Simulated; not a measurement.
# BIr (P-6m2): reference runs

Aim: a first look at BIr with PBEsol, on the cell as given and on a disturbed one.

Everything below comes from runs of the program. Logs are shortened: lines on timing, memory, paths and dates and some standing lists are left out, and cuts for length are marked.

## 1. Starting point

It takes space group P-6m2 (No. 187, hexagonal). Conventional cell: a = 3.042 Å, b = 3.042 Å, c = 2.703 Å, α = 90.00°, β = 90.00°, γ = 120.00°. Around Ir (site symmetry -6m2) lie 6 B at 2.22 Å. B (site symmetry -6m2) has 6 Ir at 2.22 Å as nearest neighbours.

The cell comes from a database or a generator and needn't be the stable form of this composition.

## 2. Single point, PBEsol

input.yaml reads:

```yaml
crystal:
  lattice:
    - [3.0421080792, 0.0, 0.0]
    - [-1.5210540396, 2.6345428776, 0.0]
    - [0.0, 0.0, 2.70297231]
  atoms:
    - { symbol: Ir, position: [0.6666666667, 0.3333333333, 0.0] }
    - { symbol: B, position: [0.0, 0.0, 0.5] }
kpoints:
  mp_grid: { grid: [10, 10, 10] }
scf:
  occupations: { method: fermi_dirac, width: 0.05 }
hamiltonian:
  xc: pbesol
  pseudopotentials: { kind: all_electron, lapw: { basis_error: 0.001 } }
output:
  forces: true
  stress: true
  eigenvalues: true
  populations: true
```

Potentials or basis: all-electron LAPW, scalar-relativistic.

Run with:

```bash
dft run input.yaml --threads 1 --pin off --max-ram 3072MiB --backend cpu --events-out ev --progress --plain --runs-dir out
```

What it wrote:

```text
Warning: RAYON_NUM_THREADS=1 ignored (pool sized by the plan → 1); use --threads N
Ir: projections on atomic orbitals take those of the free atom 1s2 2s2 2p6 3s2 3p6 3d10 4s2 4p6 4d10 4f14 5s2 5p6 5d7 6s2, of charge +0.00 (hamiltonian.pseudopotentials.projection_atoms)
B: projections on atomic orbitals take those of the free atom 1s2 2s2 2p1, of charge +0.00 (hamiltonian.pseudopotentials.projection_atoms)
LAPW: plane waves up to 8.825 Å⁻¹, error target 1.0e-3 eV per atom; small_component_spin mean_spin; B in spheres of 0.885 Å, 5 of its electrons in bands, Dirac shells []; Ir in spheres of 1.331 Å, 41 of its electrons in bands, Dirac shells [] (how accurate: hamiltonian.pseudopotentials.lapw.basis_error, Limitations)
Engine: dft, x86_64-unknown-linux-gnu
Pseudopotentials: kind: all_electron
Pseudopotential: Ir, LAPW, valence charge 41, lapw/all_electron/scalar/gaussian/Ir, Koelling and Harmon's equation, gaussian nucleus
Pseudopotential: B, LAPW, valence charge 5, lapw/all_electron/scalar/gaussian/B, Koelling and Harmon's equation, gaussian nucleus
Functional definition: PBEsol
  exchange = pbesol_x
  correlation = pbesol_c
Crystal: 2 atoms, lattice volume = 21.663 Å³
Basis set: ecut = 296.75658011364123 eV, 253 PW (Γ), exchange–correlation at level 2
Bands: 28, of which v1, the nominal top of the filled ones, is band 23 counted from 1 (22 counted from 0)
Symmetry: 12 space group operations
Space group: P-6m2 (ITA 187), of the structure as read, at distance tolerance 2.8e-5 Å
k-points: 84 of 1000 (time reversal used)
Non-local potential: Ir, projectors of the file, none
Non-local potential: B, projectors of the file, none
Initial density: superposition of atomic densities (chi_scale 0.1, normalization cell, long waves kept (reshape's long-wave potential 0.00 eV rms))
Initial wavefunctions: plane waves of lowest kinetic energy (no species holds an atomic orbital)
Functional: x = pbesol(κ = 0.804, μ = 0.12345679012345678), c = pbesol(β = 0.046)
iter 1 solved again at ethr=1.56e-3 eV; its pass at ethr=1.00e-1 eV (dr2=7.16e-1 eV) is discarded
SCF iter   1: F=—  HF=-485563.423736 eV  |F-HF|=—  |Δ(HF+E_count)|=         —  Δρ=5.24e-2  dr2=7.16e-1  ethr=1.56e-3  ⟨swp⟩=2.0  Hψ=14988  notcnv=0
preconditioner: auto → none  [metal: Δε(μ)=0.096 eV  Ē_g=11.808 eV  σ=0.050 eV  W_gap=0.42  n_scr=8 (ndim 8)  ℏωp=27.6 eV  f_vac=0.000  D(μ)=0.90/eV (n_scr^D=8)  sad-step TF]
SCF iter   2: F=—  HF=-485563.176007 eV  |F-HF|=—  |Δ(HF+E_count)|=   2.48e-1  Δρ=2.03e-2  dr2=9.04e-2  ethr=1.56e-3  ⟨swp⟩=3.0  Hψ=7246  notcnv=0
SCF iter   3: F=—  HF=-485563.096347 eV  |F-HF|=—  |Δ(HF+E_count)|=   7.97e-2  Δρ=1.03e-2  dr2=1.92e-2  ethr=1.96e-4  ⟨swp⟩=2.0  Hψ=7056  notcnv=0
iter 4 solved again at ethr=1.22e-6 eV; its pass at ethr=4.17e-5 eV (dr2=5.62e-4 eV) is discarded
SCF iter   4: F=—  HF=-485563.090881 eV  |F-HF|=—  |Δ(HF+E_count)|=         —  Δρ=2.19e-3  dr2=5.62e-4  ethr=1.22e-6  ⟨swp⟩=2.0  Hψ=11864  notcnv=0
the basis was enlarged: its passes take 432.3 KiB over the memory plan, 1 of 1 planned eigensolver slots
SCF iter   5: F=—  HF=-485563.090459 eV  |F-HF|=—  |Δ(HF+E_count)|=   4.22e-4  Δρ=5.53e-4  dr2=3.10e-5  ethr=1.22e-6  ⟨swp⟩=2.0  Hψ=6651  notcnv=0
SCF iter   6: F=—  HF=-485563.090455 eV  |F-HF|=—  |Δ(HF+E_count)|=   3.71e-6  Δρ=7.58e-5  dr2=6.84e-7  ethr=6.73e-8  ⟨swp⟩=2.0  Hψ=6651  notcnv=0
SCF iter   7: F=-485563.090455 eV  HF=-485563.090455 eV  |F-HF|=1.15e-8  |Δ(HF+E_count)|=   1.83e-7  Δρ=5.94e-6  dr2=5.72e-9  ethr=1.49e-9  ⟨swp⟩=2.1  Hψ=6658  notcnv=0
SCF 1 converged in 7 iterations: F = -485563.090455 eV  dr2 = 5.72e-9
SCF converged after 7 iterations
Free energy (F): -485563.090455 eV
Harris-Foulkes:  -485563.090455 eV  (|F-HF|=1.15e-8)
Internal energy: -485563.080823 eV  (E = F + TS)
E sigma→0 (E₀):  -485563.085639 eV
Entropy (-TS):   -0.009631 eV (-4.816 meV/atom)
Fermi energy:    24.317174 eV
--- Per-component energies (eV) ---
  E_band       = -3427.488761
  E_kinetic    = 549288.913926
  E_xc         = -9445.210945
  E_electrostatic = -1025406.783804  (all electrons and nuclei)
  E_smearing   = -0.009631  (= −TS)
  E_closure    = 0.000000  (closes the sum)
  E_atoms      = -485545.392449  (free atoms, spherical and without spin; not in F)
  Σ components = -485563.090455   (vs F -485563.090455, Δ=0.00e0)
  Basis errors (estimates in eV, not in F): energy 4.1e-4 per atom: plane waves 3.7e-4 (2.0e-4 summed), levels above the bands 3.9e-97, relativity 3.7e-8, radial functions 3.7e-5, core shells 7.3e-7; eigenvalues (radial functions only) 3.5e-6; not estimated: angular momenta, meshes, grids; target (lapw.basis_error) 1.0e-3; muffin-tin radii B 0.885 Å, Ir 1.331 Å
--- Forces (eV/Å), atoms counted from 1 ---
  atom   1  Ir     0.00000000     0.00000000    -0.00000000
  atom   2  B      0.00000000     0.00000000    -0.00000000
  max |Σ_I F_I| component: 1.16e-17 eV/Å
--- Stress (GPa, compression-positive) ---
       -6.006699       0.000000       0.000000
        0.000000      -6.006699      -0.000000
        0.000000      -0.000000      -4.567752
  P = ⅓ Tr σ = -5.5271 GPa (-55.271 kbar)
--- Band table (eV; the first three rows and the last of 84) ---
  k-point 0: bands = ["-261.0626", "-261.0097", "-261.0097", "-260.9559", "-260.9559", "-149.0871", "-68.5552", "-32.9437", "-32.9243", "-32.9243", "-32.8678", "-32.8678", "-32.8270", "-32.8243", "-25.4034", "-25.2733", "-25.2733", "11.0986", "17.9301", "19.2687", "19.2687", "23.2834", "23.2834", "27.0204", "30.0235", "30.0235", "32.3846", "38.1830"]
  k-point 1: bands = ["-261.0626", "-261.0097", "-261.0097", "-260.9559", "-260.9559", "-149.0871", "-68.5528", "-32.9444", "-32.9239", "-32.9239", "-32.8679", "-32.8679", "-32.8270", "-32.8243", "-25.4489", "-25.2690", "-25.2690", "11.3507", "18.0764", "19.3702", "19.3702", "22.8444", "22.8444", "26.5232", "30.2633", "30.2633", "32.4789", "38.2719"]
  k-point 2: bands = ["-261.0626", "-261.0097", "-261.0097", "-260.9559", "-260.9559", "-149.0871", "-68.5467", "-32.9463", "-32.9231", "-32.9231", "-32.8680", "-32.8680", "-32.8270", "-32.8243", "-25.5668", "-25.2578", "-25.2578", "12.0641", "18.3534", "19.6440", "19.6440", "21.9244", "21.9244", "25.5789", "30.3836", "30.3836", "32.7467", "39.0257"]
  k-point 83: bands = ["-261.0626", "-261.0097", "-261.0097", "-260.9559", "-260.9559", "-149.0870", "-68.5211", "-32.9508", "-32.9215", "-32.9214", "-32.8682", "-32.8681", "-32.8264", "-32.8256", "-25.8346", "-25.3750", "-25.3384", "15.5165", "16.6558", "18.0721", "21.3010", "22.7069", "24.3196", "27.4666", "29.3018", "30.4999", "31.4940", "31.8797"]
--- Löwdin populations: 2 sites ---
  site symbol       q [e]
     0     Ir     76.2576
     1      B      5.6582
  spilling = 0.001027 (of n_electrons = 82.000000)
```

It took 25 s on 1 thread of AMD EPYC 7R43 (Zen 3), shared host; peak memory 0.39 GiB.

What came out:

```yaml
Free_energy: -485563.0905 eV
Pressure: -5.5 GPa
Band_gap_on_the_k_mesh: none (metal or under the smearing width)
Loewdin_charges: Ir +0.74; B -0.66 e
```

Stress tensor (GPa, compression positive):
```
-6.01  0.00  0.00
 0.00 -6.01  0.00
 0.00  0.00 -4.57
```

Levels at points of the mesh, in eV from the Fermi level:
| k point | band 21 | band 22 | band 23 | band 24 | band 25 | band 26 |
| --- | --- | --- | --- | --- | --- | --- |
| (0.00, 0.00, 0.00) | -5.05 | -1.03 | -1.03 | 2.70 | 5.71 | 5.71 |
| (0.00, 0.00, -0.50) | -4.47 | -3.38 | -3.38 | 1.71 | 4.63 | 4.63 |
| (0.00, -0.50, 0.00) | -3.77 | -1.59 | -1.43 | 0.36 | 1.03 | 7.15 |
| (0.00, -0.50, -0.50) | -3.34 | -0.99 | -0.60 | 0.47 | 5.94 | 5.97 |

The run has no spin-orbit coupling, so splittings on Ir are missing.

## 3. Equation of state, PBEsol

Potentials or basis: all-electron LAPW, scalar-relativistic.

No new run: the results of the series are fitted here.

Results:

- Equilibrium volume: 10.65 Å³/atom
- Bulk modulus at fixed shape and positions: 335 GPa
- Pressure derivative of the bulk modulus: 4.5

Energy against volume, from the lowest point:
```csv
volume (Å³/atom),energy (meV/atom)
10.182,22.96
10.398,6.25
10.615,0.00
10.832,3.13
11.048,14.64
11.265,33.66
11.481,59.37
```

Caveat: the cell was scaled at fixed shape and fractional positions, which overstates the stiffness of a crystal with free parameters, most of all of layers and chains. The run has no spin-orbit coupling, so splittings on Ir are missing.

## 4. Single point, PBEsol (atoms moved at random, drawn with an rms of 0.05 Å)

input.yaml, as its differences from that of step 2:

```diff
@@ -6,4 +6,4 @@
   atoms:
-    - { symbol: Ir, position: [0.6666666667, 0.3333333333, 0.0] }
-    - { symbol: B, position: [0.0, 0.0, 0.5] }
+    - { symbol: Ir, position: [0.685046, 0.344082, 0.012662] }
+    - { symbol: B, position: [-0.009618, -0.003328, 0.50409] }
 kpoints:
```

Run with:

```bash
dft run input.yaml --threads 1 --pin off --max-ram 3072MiB --backend cpu --events-out ev --progress --plain --runs-dir out
```

Wall time 2.7 min (1 thread of AMD EPYC 7R43 (Zen 3), shared host); peak memory 1 GiB.

It converged, with:

```
Free energy            : -485563.0610 eV
Pressure               : -4.7 GPa
Largest force          : 0.757 eV/Å
Band gap on the k mesh : none (metal or under the smearing width)
Loewdin charges        : Ir +0.74; B -0.66 e
```

Forces in eV/Å, atoms in the order of the input:
```
Ir  -0.642 -0.374 -0.143
B    0.642  0.374  0.143
```

Stress tensor (GPa, compression positive):
```
-7.23 -3.17  0.32
-3.17 -3.54  0.19
 0.32  0.19 -3.44
```

Levels at points of the mesh, in eV from the Fermi level:
```tsv
k point	band 19	band 20	band 21	band 22	band 23	band 24	band 25	band 26	band 27	band 28
(0.00, 0.00, 0.00)	-6.41	-5.11	-4.99	-1.14	-0.98	2.71	5.26	6.01	8.17	13.41
(0.00, 0.00, -0.50)	-7.75	-4.79	-4.19	-3.42	-3.36	1.70	4.16	5.13	9.70	13.13
(0.00, -0.50, 0.00)	-7.60	-5.41	-3.90	-1.56	-1.38	0.29	0.99	7.38	11.36	11.93
(0.00, -0.50, -0.50)	-6.94	-5.79	-3.29	-1.14	-0.60	0.45	5.87	6.01	8.00	10.24
(-0.50, 0.00, 0.00)	-7.32	-5.48	-3.60	-1.74	-1.50	0.50	1.14	6.68	11.40	12.13
(-0.50, 0.00, -0.50)	-7.22	-6.06	-3.45	-0.75	-0.62	0.47	5.73	5.90	8.46	9.97
(-0.50, -0.50, 0.00)	-7.60	-5.41	-3.90	-1.56	-1.38	0.29	0.99	7.37	11.36	11.93
(-0.50, -0.50, -0.50)	-6.94	-5.79	-3.29	-1.13	-0.60	0.45	5.87	6.01	8.00	10.25
```

## 5. Summary

| task | cell | cutoff (eV) | basis error allowed | gap on the mesh (eV) | pressure (GPa) |
| --- | --- | --- | --- | --- | --- |
| single point | as given | 297 | 0.001 eV/atom | none | -5.5 |
| equation of state | as given | - | 0.0005 eV/atom | - | - |
| single point | atoms moved at random, drawn with an rms of 0.05 Å | 310 | 0.001 eV/atom | none | -4.7 |

Alike in all rows: level PBEsol; potentials or basis all-electron LAPW, scalar-relativistic; no spin polarisation; k mesh 10 × 10 × 10; smearing fermi-dirac 0.05 eV.

Caveats: the cell was scaled at fixed shape and fractional positions, which overstates the stiffness of a crystal with free parameters, most of all of layers and chains (some runs).

Compare energies only between runs with the same functional and basis.
